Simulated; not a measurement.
# PdPtSe4: a closer look at a trial structure

The task, for PdPtSe4: compute bands, density of states and charges, tighten the relaxation and test it by its phonons.

Method: DFT PBE, scalar-relativistic, plane waves, PAW.

### Step 1. Starting point

Symmetry: P2_1/c, No. 14, monoclinic system. The conventional cell has a = 5.759 Å, b = 5.920 Å, c = 9.153 Å, α = 90.00°, β = 90.58°, γ = 90.00°. Pd (site symmetry -1) has 4 Se at 2.46 to 2.47 Å as nearest neighbours. Pt (site symmetry -1) is surrounded by 4 Se at 2.45 Å. Around Se (site symmetry 1) lie 1 Se at 2.43 Å and 1 Pt at 2.45 Å and 1 Pd at 2.46 Å. Se (site symmetry 1) has 1 Se at 2.43 Å and 1 Pt at 2.45 Å and 1 Pd at 2.47 Å as nearest neighbours.

As a file:

```xyz
12
Lattice="5.7589 0.0000 0.0310 0.0000 5.9199 0.0000 0.0438 0.0000 9.1530" Properties=species:S:1:pos:R:3 pbc="T T T"
Pd    2.9014    0.0000    4.5920
Pd    2.8795    2.9599    0.0155
Pt    0.0219    2.9599    4.5765
Pt    0.0000    0.0000    0.0000
Se    3.5289    0.7106    0.7587
Se    0.6843    2.2400    8.4105
Se    2.2519    3.6705    3.8488
Se    5.1404    5.1999    5.3501
Se    0.6623    0.7200    3.8339
Se    3.5508    2.2493    5.3353
Se    5.1185    3.6799    0.7736
Se    2.2738    5.2093    8.4253
```

It is the end of an earlier relaxation with the same method, from a generated guess; it needn't be the stable form of this composition. At a tolerance of 0.02 Å it has space group P2_1/c (No. 14); it has 26.00 Å³/atom, an uncorrected energy of -0.29 eV/atom over the elements.

### Step 2. Electronic structure at the relaxed geometry

input.yaml

```yaml
crystal:
  lattice:
    - [5.7589233999, 0.0, 0.0310285525]
    - [0.0, 5.9198766975, 0.0]
    - [0.0438320628, 0.0, 9.1530282234]
  atoms:
    - { symbol: Pd, position: [0.5, 0.0, 0.5] }
    - { symbol: Pd, position: [0.5, 0.5, 0.0] }
    - { symbol: Pt, position: [0.0, 0.5, 0.5] }
    - { symbol: Pt, position: [0.0, 0.0, 0.0] }
    - { symbol: Se, position: [0.6121606975, 0.1200380209, 0.0808195656] }
    - { symbol: Se, position: [0.1118266177, 0.3783783799, 0.9184919985] }
    - { symbol: Se, position: [0.3878393025, 0.6200380209, 0.4191804344] }
    - { symbol: Se, position: [0.8881733823, 0.8783783799, 0.5815080015] }
    - { symbol: Se, position: [0.1118266177, 0.1216216201, 0.4184919985] }
    - { symbol: Se, position: [0.6121606975, 0.3799619791, 0.5808195656] }
    - { symbol: Se, position: [0.8881733823, 0.6216216201, 0.0815080015] }
    - { symbol: Se, position: [0.3878393025, 0.8799619791, 0.9191804344] }
basis:
  ecutwfc: 420
kpoints:
  mp_grid: { grid: [6, 6, 4] }
  band_path:
    path:
      - [0.0, 0.0, 0.0]
      - [0.0, -0.5, 0.0]
      - [0.0, -0.5, 0.5]
      - [0.0, 0.0, 0.5]
      - [0.0, 0.0, 0.0]
      - [0.5, 0.0, 0.5]
      - [0.5, -0.5, 0.5]
      - [0.0, -0.5, 0.0]
      - [0.5, -0.5, 0.0]
      - [0.5, 0.0, 0.0]
      - [0.0, 0.0, 0.0]
    npoints: 10
hamiltonian:
  xc: pbe
scf:
  occupations: { method: gaussian, width: 0.02 }
  n_extra_bands: 30
output:
  forces: true
  stress: true
  eigenvalues: true
  populations: true
  dos: { projected: true, de: 0.02, nscf_kmesh: { grid: [9, 9, 6] } }
  bader: false
  write_density: true
  write_potential: true
  elf: true
  volumetric_format: npy
```

The run is started by

```bash
$ dft run input.yaml --threads 4 --pin off --max-ram 8192MiB --backend cpu --events-out ev --progress --plain --runs-dir out
```

The log of the run:

```text
Warning: RAYON_NUM_THREADS=4 ignored (pool sized by the plan → 4); use --threads N
scf.n_extra_bands = 30 over 100 filled bands (N_el = 200.0): the run solves 130 bands
Engine: dft, x86_64-unknown-linux-gnu
Pseudopotentials: kind: paw
Pseudopotential: Pd, paw, valence charge 18, recommended cutoff 420 eV (normal), Pd.paw
Pseudopotential: Pt, paw, valence charge 18, recommended cutoff 420 eV (normal), Pt.paw
Pseudopotential: Se, paw, valence charge 16, recommended cutoff 420 eV (normal), Se.paw
Functional definition: PBE
  parameter kappa = 0.804
  parameter beta = 0.06672455060314922
  exchange = pbe_x(kappa = kappa, mu = beta*pi^2/3)
  correlation = pbe_c(beta = beta)
Crystal: 12 atoms, lattice volume = 312.038 Å³
Basis set: ecut = 420 eV, 6099 PW (Γ), exchange–correlation on 80×80×128 points (8 copies of the dense FFT grid, shifted against one another)
Bands: 130, of which v1, the nominal top of the filled ones, is band 100 counted from 1 (99 counted from 0)
Symmetry: 4 space group operations
Space group: P21/c (ITA 14), of the structure as read, at distance tolerance 6.8e-5 Å
k-points: 56 of 144
Non-local potential: Pd, projectors of the file, l = 0: 2, l = 1: 2, l = 2: 2, l = 3: 1
Non-local potential: Pt, projectors of the file, l = 0: 3, l = 1: 2, l = 2: 2, l = 3: 1
Non-local potential: Se, projectors of the file, l = 0: 2, l = 1: 2, l = 2: 3, l = 3: 1
PAW form: soft (Blöchl's): semilocal exchange-correlation on the pseudo side does not see the compensation charge
PAW one-centre angular grid: Pd, 590 points (default); XC on 64 Gauss nodes
PAW one-centre angular grid: Pt, 590 points (default); XC on 64 Gauss nodes
PAW one-centre angular grid: Se, 590 points (default); XC on 64 Gauss nodes
Initial density: superposition of atomic densities (neutral atoms: chi_scale 0, normalization atom), corrected by the library's trained network
Initial wavefunctions: pseudopotential atomic-orbital guess
Functional: x = pbe(κ = 0.804, μ = 0.2195149727645171), c = pbe(β = 0.06672455060314922)
SCF iter   1: F=—  HF=-82747.898667 eV  |F-HF|=—  |Δ(HF+E_count)|=         —  Δρ=3.65e-3  dr2=3.08e-2  ethr=1.77e-3  ⟨swp⟩=5.9  Hψ=27517  notcnv=0  defer=178
preconditioner: auto → Resta (q_TF=auto, 2.533 Å⁻¹)  ε∞=4.3  [insulator: Δε(μ)=1.002 eV  Ē_g=10.811 eV  σ=0.020 eV  W_gap=1.00  n_scr=94 (ndim 8)  ℏωp=19.7 eV  f_vac=0.186  D(μ)=0.00/eV (n_scr^D=0)  ε∞_Penn≈4.3]
SCF iter   2: F=—  HF=-82747.899905 eV  |F-HF|=—  |Δ(HF+E_count)|=   1.24e-3  Δρ=2.02e-3  dr2=9.77e-3  ethr=1.54e-5  ⟨swp⟩=2.0  Hψ=13882  notcnv=0  defer=1238
SCF iter   3: F=—  HF=-82747.899433 eV  |F-HF|=—  |Δ(HF+E_count)|=   4.72e-4  Δρ=1.09e-3  dr2=2.31e-3  ethr=4.88e-6  ⟨swp⟩=2.0  Hψ=11473  notcnv=0  defer=1238
SCF iter   4: F=—  HF=-82747.899765 eV  |F-HF|=—  |Δ(HF+E_count)|=   3.32e-4  Δρ=4.78e-4  dr2=4.76e-4  ethr=1.15e-6  ⟨swp⟩=2.1  Hψ=8021  notcnv=0  defer=1238
SCF iter   5: F=—  HF=-82747.899894 eV  |F-HF|=—  |Δ(HF+E_count)|=   1.28e-4  Δρ=1.36e-4  dr2=6.82e-5  ethr=2.38e-7  ⟨swp⟩=2.0  Hψ=8058  notcnv=0  defer=1238
SCF iter   6: F=—  HF=-82747.899856 eV  |F-HF|=—  |Δ(HF+E_count)|=   3.78e-5  Δρ=3.52e-5  dr2=4.79e-6  ethr=3.41e-8  ⟨swp⟩=2.0  Hψ=8078  notcnv=0  defer=1238
SCF iter   7: F=—  HF=-82747.899862 eV  |F-HF|=—  |Δ(HF+E_count)|=   6.24e-6  Δρ=6.21e-6  dr2=1.65e-7  ethr=2.39e-9  ⟨swp⟩=2.0  Hψ=8506  notcnv=0  defer=1238
SCF iter   8: F=-82747.899862 eV  HF=-82747.899862 eV  |F-HF|=1.10e-8  |Δ(HF+E_count)|=   3.03e-7  Δρ=2.08e-6  dr2=1.75e-8  ethr=5.00e-11  ⟨swp⟩=14.4  Hψ=56009  notcnv=0
SCF 1 converged in 8 iterations: F = -82747.899862 eV  dr2 = 1.75e-8
NSCF: frozen V_eff on 101 k-points
NSCF: frozen V_eff on 140 k-points
SCF converged after 8 iterations
Free energy (F): -82747.899862 eV
Harris-Foulkes:  -82747.899862 eV  (|F-HF|=1.10e-8)
Internal energy: -82747.899862 eV  (E = F + TS)
E sigma→0 (E₀):  -82747.899862 eV
Fermi energy:    8.751976 eV
--- Per-component energies (eV) ---
  E_band       = -4564.347193
  E_kinetic    = 3244.262938
  E_local      = -33057.739510  (includes V_loc(G=0)·N_el)
  E_nonlocal   = -3920.688096
  E_hartree    = 15239.263913
  E_xc         = -1689.571600
  E_vxc        = -1807.383936  (∫ρ·V_xc dr)
  E_paw        = -41708.030140  (= ΣΔE_a)
  E_vpaw       = 498.690593  (= ΣTr[D̂ρ^β])
  E_aug_tail   = -0.003808  (compensation charges beyond the density's cutoff)
  E_ewald      = -20855.393561
  E_smearing   = -0.000000  (= −TS)
  E_closure    = -0.000000  (closes the sum)
  Σ components = -82747.899862   (vs F -82747.899862, Δ=0.00e0)
--- Forces (eV/Å), atoms counted from 1 ---
  atom   1  Pd     0.00000000     0.00000000     0.00000000
  atom   2  Pd     0.00000000     0.00000000     0.00000000
  atom   3  Pt     0.00000000     0.00000000     0.00000000
  atom   4  Pt     0.00000000     0.00000000    -0.00000000
  atom   5  Se    -0.00127977     0.00237972     0.00047874
  atom   6  Se     0.00066940     0.00196759    -0.00003846
  atom   7  Se     0.00127977     0.00237972    -0.00047874
  atom   8  Se    -0.00066940     0.00196759     0.00003846
  atom   9  Se     0.00066940    -0.00196759    -0.00003846
  atom  10  Se    -0.00127977    -0.00237972     0.00047874
  atom  11  Se    -0.00066940    -0.00196759     0.00003846
  atom  12  Se     0.00127977    -0.00237972    -0.00047874
  max |Σ_I F_I| component: 8.67e-19 eV/Å
--- Stress (GPa, compression-positive) ---
       -0.000181      -0.000000      -0.003074
       -0.000000      -0.006463      -0.000000
       -0.003074      -0.000000       0.003643
  P = ⅓ Tr σ = -0.0010 GPa (-0.010 kbar)
--- Band table (eV; the first three rows and the last of 56) ---
  k-point 0: bands = ["-89.5399", "-89.5399", "-75.8500", "-75.8500", "-44.0892", "-44.0892", "-44.0283", "-44.0283", "-43.2459", "-43.2459", "-41.8640", "-41.8640", "-41.8172", "-41.8172", "-41.1004", "-41.1004", "-39.9532", "-39.9532", "-39.9513", "-39.9513", "-39.9047", "-39.9047", "-39.9029", "-39.9029", "-39.8926", "-39.8926", "-39.8910", "-39.8910", "-39.8874", "-39.8874", "-39.8857", "-39.8857", "-39.8433", "-39.8433", "-39.8419", "-39.8419", "-39.8275", "-39.8275", "-39.8263", "-39.8263", "-39.7312", "-39.7312", "-39.7288", "-39.7288", "-39.7254", "-39.7253", "-39.7231", "-39.7231", "-39.7226", "-39.7226", "-39.7202", "-39.7202", "-39.7181", "-39.7181", "-39.7161", "-39.7161", "-6.7220", "-6.6058", "-5.7464", "-5.7303", "-3.8256", "-3.6830", "-3.4423", "-3.3660", "2.1458", "2.2333", "3.0398", "3.0422", "3.2690", "3.2925", "3.6516", "3.6900", "4.0049", "4.1431", "4.2105", "4.3036", "4.8109", "4.9569", "5.1348", "5.2683", "5.4523", "5.6665", "5.6856", "5.7240", "5.7742", "5.8409", "6.0311", "6.1139", "6.1486", "6.2064", "6.2211", "6.2816", "6.6667", "6.9443", "6.9592", "7.0840", "7.4782", "7.5783", "7.6345", "8.2407", "9.8395", "9.8559", "10.0787", "10.1381", "10.1478", "10.1485", "11.1810", "11.6332", "12.3880", "12.6895", "13.0737", "13.1042", "13.6130", "14.0307", "14.1034", "15.4127", "15.5986", "16.3373", "16.3598", "16.5431", "16.7253", "16.9058", "17.1094", "17.2152", "17.5219", "17.8880", "17.8984", "18.0208", "18.3773", "18.4039"]
  k-point 1: bands = ["-89.5399", "-89.5399", "-75.8500", "-75.8500", "-44.0892", "-44.0892", "-44.0283", "-44.0283", "-43.2459", "-43.2459", "-41.8640", "-41.8640", "-41.8172", "-41.8172", "-41.1004", "-41.1004", "-39.9532", "-39.9532", "-39.9513", "-39.9513", "-39.9047", "-39.9047", "-39.9029", "-39.9029", "-39.8926", "-39.8926", "-39.8910", "-39.8910", "-39.8874", "-39.8874", "-39.8857", "-39.8857", "-39.8433", "-39.8433", "-39.8419", "-39.8419", "-39.8275", "-39.8275", "-39.8263", "-39.8263", "-39.7312", "-39.7312", "-39.7288", "-39.7288", "-39.7254", "-39.7253", "-39.7231", "-39.7231", "-39.7226", "-39.7226", "-39.7202", "-39.7202", "-39.7181", "-39.7181", "-39.7161", "-39.7161", "-6.7057", "-6.6236", "-5.7440", "-5.7326", "-3.8037", "-3.7030", "-3.4314", "-3.3775", "2.1584", "2.2204", "3.0388", "3.0403", "3.2671", "3.2841", "3.6322", "3.6557", "4.0338", "4.1607", "4.2270", "4.3206", "4.8591", "4.9781", "5.0991", "5.1959", "5.5251", "5.6784", "5.6829", "5.7360", "5.7592", "5.8475", "5.9307", "6.0080", "6.1805", "6.2318", "6.2328", "6.2757", "6.7950", "7.0118", "7.0494", "7.1196", "7.4405", "7.5089", "7.6530", "8.0889", "9.7828", "9.8299", "10.0647", "10.0650", "10.0802", "10.1183", "11.2640", "11.5999", "12.5757", "12.7767", "12.9835", "13.4662", "13.5786", "13.9145", "13.9212", "15.3368", "15.7341", "16.4117", "16.4842", "16.7102", "16.8332", "16.9029", "17.0865", "17.1795", "17.5693", "17.7088", "17.9055", "18.2668", "18.3620", "18.4669"]
  k-point 2: bands = ["-89.5399", "-89.5399", "-75.8500", "-75.8500", "-44.0892", "-44.0892", "-44.0283", "-44.0283", "-43.2459", "-43.2459", "-41.8640", "-41.8640", "-41.8172", "-41.8172", "-41.1004", "-41.1004", "-39.9532", "-39.9532", "-39.9513", "-39.9513", "-39.9047", "-39.9047", "-39.9029", "-39.9029", "-39.8926", "-39.8926", "-39.8910", "-39.8910", "-39.8874", "-39.8874", "-39.8857", "-39.8857", "-39.8433", "-39.8433", "-39.8419", "-39.8419", "-39.8275", "-39.8275", "-39.8263", "-39.8263", "-39.7312", "-39.7312", "-39.7288", "-39.7288", "-39.7253", "-39.7253", "-39.7231", "-39.7231", "-39.7226", "-39.7226", "-39.7202", "-39.7202", "-39.7181", "-39.7181", "-39.7161", "-39.7161", "-6.6654", "-6.6654", "-5.7383", "-5.7383", "-3.7524", "-3.7524", "-3.4047", "-3.4047", "2.1893", "2.1893", "3.0382", "3.0382", "3.2702", "3.2702", "3.6207", "3.6207", "4.1009", "4.1009", "4.3068", "4.3068", "4.9677", "4.9677", "5.0846", "5.0846", "5.6486", "5.6486", "5.7041", "5.7041", "5.8011", "5.8011", "5.8834", "5.8834", "6.2252", "6.2252", "6.2572", "6.2572", "6.9815", "6.9815", "7.2085", "7.2085", "7.3690", "7.3690", "7.8077", "7.8077", "9.7621", "9.7621", "10.0159", "10.0159", "10.0637", "10.0637", "11.4477", "11.4477", "12.8919", "12.8919", "13.0767", "13.0767", "13.8296", "13.8296", "14.4100", "14.4100", "16.3372", "16.3372", "16.5655", "16.5655", "17.1142", "17.1142", "17.3216", "17.3216", "17.5715", "17.5715", "17.9531", "17.9531", "18.5478", "18.5478"]
  k-point 55: bands = ["-89.5399", "-89.5399", "-75.8500", "-75.8500", "-44.0893", "-44.0893", "-44.0283", "-44.0283", "-43.2459", "-43.2459", "-41.8641", "-41.8641", "-41.8173", "-41.8173", "-41.1004", "-41.1004", "-39.9510", "-39.9510", "-39.9494", "-39.9494", "-39.9059", "-39.9059", "-39.9039", "-39.9039", "-39.8944", "-39.8944", "-39.8931", "-39.8931", "-39.8863", "-39.8863", "-39.8847", "-39.8847", "-39.8439", "-39.8439", "-39.8424", "-39.8424", "-39.8272", "-39.8272", "-39.8261", "-39.8261", "-39.7297", "-39.7297", "-39.7273", "-39.7273", "-39.7269", "-39.7269", "-39.7246", "-39.7246", "-39.7213", "-39.7213", "-39.7192", "-39.7192", "-39.7191", "-39.7191", "-39.7171", "-39.7171", "-5.9170", "-5.9170", "-5.9091", "-5.9091", "-4.2026", "-4.2026", "-4.0641", "-4.0641", "2.2148", "2.2148", "2.3142", "2.3142", "3.7738", "3.7738", "3.9073", "3.9073", "3.9074", "3.9074", "3.9701", "3.9701", "5.3664", "5.3664", "5.4718", "5.4718", "6.1184", "6.1184", "6.1577", "6.1577", "6.3783", "6.3783", "6.4042", "6.4042", "6.4190", "6.4190", "6.5104", "6.5104", "6.8529", "6.8529", "7.0456", "7.0456", "7.1784", "7.1784", "7.2446", "7.2446", "9.4246", "9.4246", "9.9538", "9.9538", "10.8811", "10.8811", "11.0274", "11.0274", "12.9513", "12.9513", "13.0671", "13.0671", "13.5930", "13.5930", "14.5691", "14.5691", "16.0978", "16.0978", "16.1295", "16.1295", "16.5195", "16.5195", "16.8457", "16.8457", "17.4949", "17.4949", "17.5135", "17.5135", "18.2033", "18.2033"]
--- Löwdin populations: 12 sites ---
  site symbol       q [e]
     0     Pd     17.1946
     1     Pd     17.1946
     2     Pt     17.7523
     3     Pt     17.7523
     4     Se     16.1523
     5     Se     16.1416
     6     Se     16.1523
     7     Se     16.1416
     8     Se     16.1416
     9     Se     16.1523
    10     Se     16.1416
    11     Se     16.1523
  spilling = 0.004654 (of n_electrons = 200.000000)
```

It took 1.9 min on 4 threads of Intel Xeon Platinum 8488C (Sapphire Rapids), shared host; peak memory 3.5 GiB.

By site:

| atom | Löwdin electrons |
| --- | --- |
| Pd1 | 17.19 |
| Pd2 | 17.19 |
| Pt3 | 17.75 |
| Pt4 | 17.75 |
| Se5 | 16.15 |
| Se6 | 16.14 |
| Se7 | 16.15 |
| Se8 | 16.14 |
| Se9 | 16.14 |
| Se10 | 16.15 |
| Se11 | 16.14 |
| Se12 | 16.15 |

The Löwdin counts miss 0.93 of the 200 electrons, which the atomic orbitals do not span, so they are no charges.

From bands.tsv, the levels nearest the gap at the path's corners, in eV from the valence-band top:

```
point  band 97  band 98  band 99  band 100  band 101  band 102  band 103  band 104
    Γ    -0.79    -0.69    -0.63     -0.03      1.57      1.59      1.81      1.87
    Z    -0.49    -0.49    -0.22     -0.22      1.32      1.32      1.65      1.65
    D    -0.67    -0.67    -0.43     -0.43      1.19      1.19      1.59      1.59
    B    -0.90    -0.90    -0.46     -0.46      1.50      1.50      1.75      1.75
    Γ    -0.79    -0.69    -0.63     -0.03      1.57      1.59      1.81      1.87
    A    -0.53    -0.53    -0.25     -0.25      1.12      1.12      1.50      1.50
    E    -1.09    -1.09    -1.02     -1.02      1.16      1.16      1.69      1.69
    Z    -0.49    -0.49    -0.22     -0.22      1.32      1.32      1.65      1.65
   C2    -0.74    -0.74    -0.72     -0.72      1.10      1.10      1.60      1.60
   Y2    -0.46    -0.42    -0.13     -0.11      1.13      1.31      1.54      1.69
    Γ    -0.79    -0.69    -0.63     -0.03      1.57      1.59      1.81      1.87
```

Highest filled and lowest empty level along the path:

```
distance (1/Å)  highest filled (eV)  lowest empty (eV)
          0.00                -0.03               1.57
          0.21                -0.08               1.39
          0.42                -0.15               1.19
          0.60                -0.24               1.30
          0.74                -0.35               1.22
          0.87                -0.43               1.19
          1.09                -0.46               1.22
          1.30                -0.48               1.45
          1.47                -0.35               1.49
          1.61                -0.13               1.53
          1.75                -0.03               1.57
          2.00                -0.10               1.36
          2.26                -0.21               1.12
          2.50                -0.30               1.19
          2.71                -0.68               1.32
          2.92                -1.02               1.16
          3.18                -0.76               1.09
          3.43                -0.31               1.19
          3.67                -0.30               1.22
          3.89                -0.66               0.97
          4.11                -0.72               1.10
          4.32                -0.45               1.21
          4.53                -0.16               1.18
          4.75                -0.04               1.13
          4.97                -0.03               1.37
          5.18                -0.03               1.57
```

Counts of states by energy window (eV from the valence-band top), total and by projection:

```csv
from,to,total,Pd 4d,Pt 5d,Se 4p
-6,-5,9.31,0.91,1.63,6.11
-5,-4,9.97,1.74,1.67,6.03
-4,-3,10.06,1.88,1.98,5.75
-3,-2,14.73,5.45,4.30,4.57
-2,-1,19.03,6.60,6.10,5.43
-1,0,8.13,1.44,1.73,4.49
0,1,0.09,0.02,0.01,0.05
1,2,9.16,1.04,0.94,6.28
2,3,6.26,0.31,0.68,4.73
3,4,0.57,0.04,0.09,0.36
4,5,5.99,0.04,0.10,0.80
5,6,6.08,0.03,0.07,0.69
```

A further 129 or so states lie below the table's range.

Density in a lattice plane of the grid's cell (edges 5.76 and 9.15 Å, at 0.000 of the third edge), which holds Pd and Pt.

Ten even steps from '0' (0.02 e/Å³) to '9' (13.72 e/Å³):
```
5410000000000014
1000000000000000
0000000000000000
0000000000000000
0000000000000000
0000000000000000
0000000000000000
0000000000000000
0000001464100000
0000002797200000
0000001464100000
0000000000000000
0000000000000000
0000000000000000
0000000000000000
0000000000000000
0000000000000000
1000000000000000
5410000000000014
8620000000000026
```
Columns run along the first of these edges and rows up along the second, over one cell in 16 and 20 even steps from the bottom left corner. Atoms in the plane (fractional): Pd at (0.50, 0.50), Pt at (0.00, 0.00).

ELF in the same plane.

Ten even steps from ' ' (0.01) to '@' (0.87):
```
####==--##%%##%%##**==------++##
++==--==##%%%%@@%%**::  ..--==++
----::--**@@@@@@@@##::    ..::--
      ..==%%@@@@%%==            
..        ::--::..        ::::::
%%==                  ..++%%@@@@
@@##::      ..::::::..--##@@@@@@
%%**::....::--====--::--##%%%%@@
##**==--::::++**++**--::##%%##%%
%%##****++::++==::==++::++****##
##%%##%%##::--**++**++::::--==**
%%@@%%%%##--::--====--::....::**
@@@@@@@@##--..::::::..      ::##
%%@@@@%%++..                  ==
..::::::        ..::--::        
              ==%%@@@@%%==..    
----::..    ::##@@@@@@@@**--::--
++++==--..  ::**%%@@%%%%##==--==
####++------==**##%%##%%##--==##
####++--++****##%%##****++--++##
```
Columns run along the first of these edges and rows up along the second, over one cell in 16 and 20 even steps from the bottom left corner. Atoms in the plane (fractional): Pd at (0.50, 0.50), Pt at (0.00, 0.00).

Both are smooth fields of the valence electrons: close to the nuclei they are not physical.

The highest ELF values outside the cores: 0.91 beside Se, off the lines to its neighbours, 0.9 Å from Se; 0.82 on the Se–Pd line, 0.8 Å from Se; 0.82 in the shell around Se, 0.8 Å from Se.

[end of part 1 of 2]
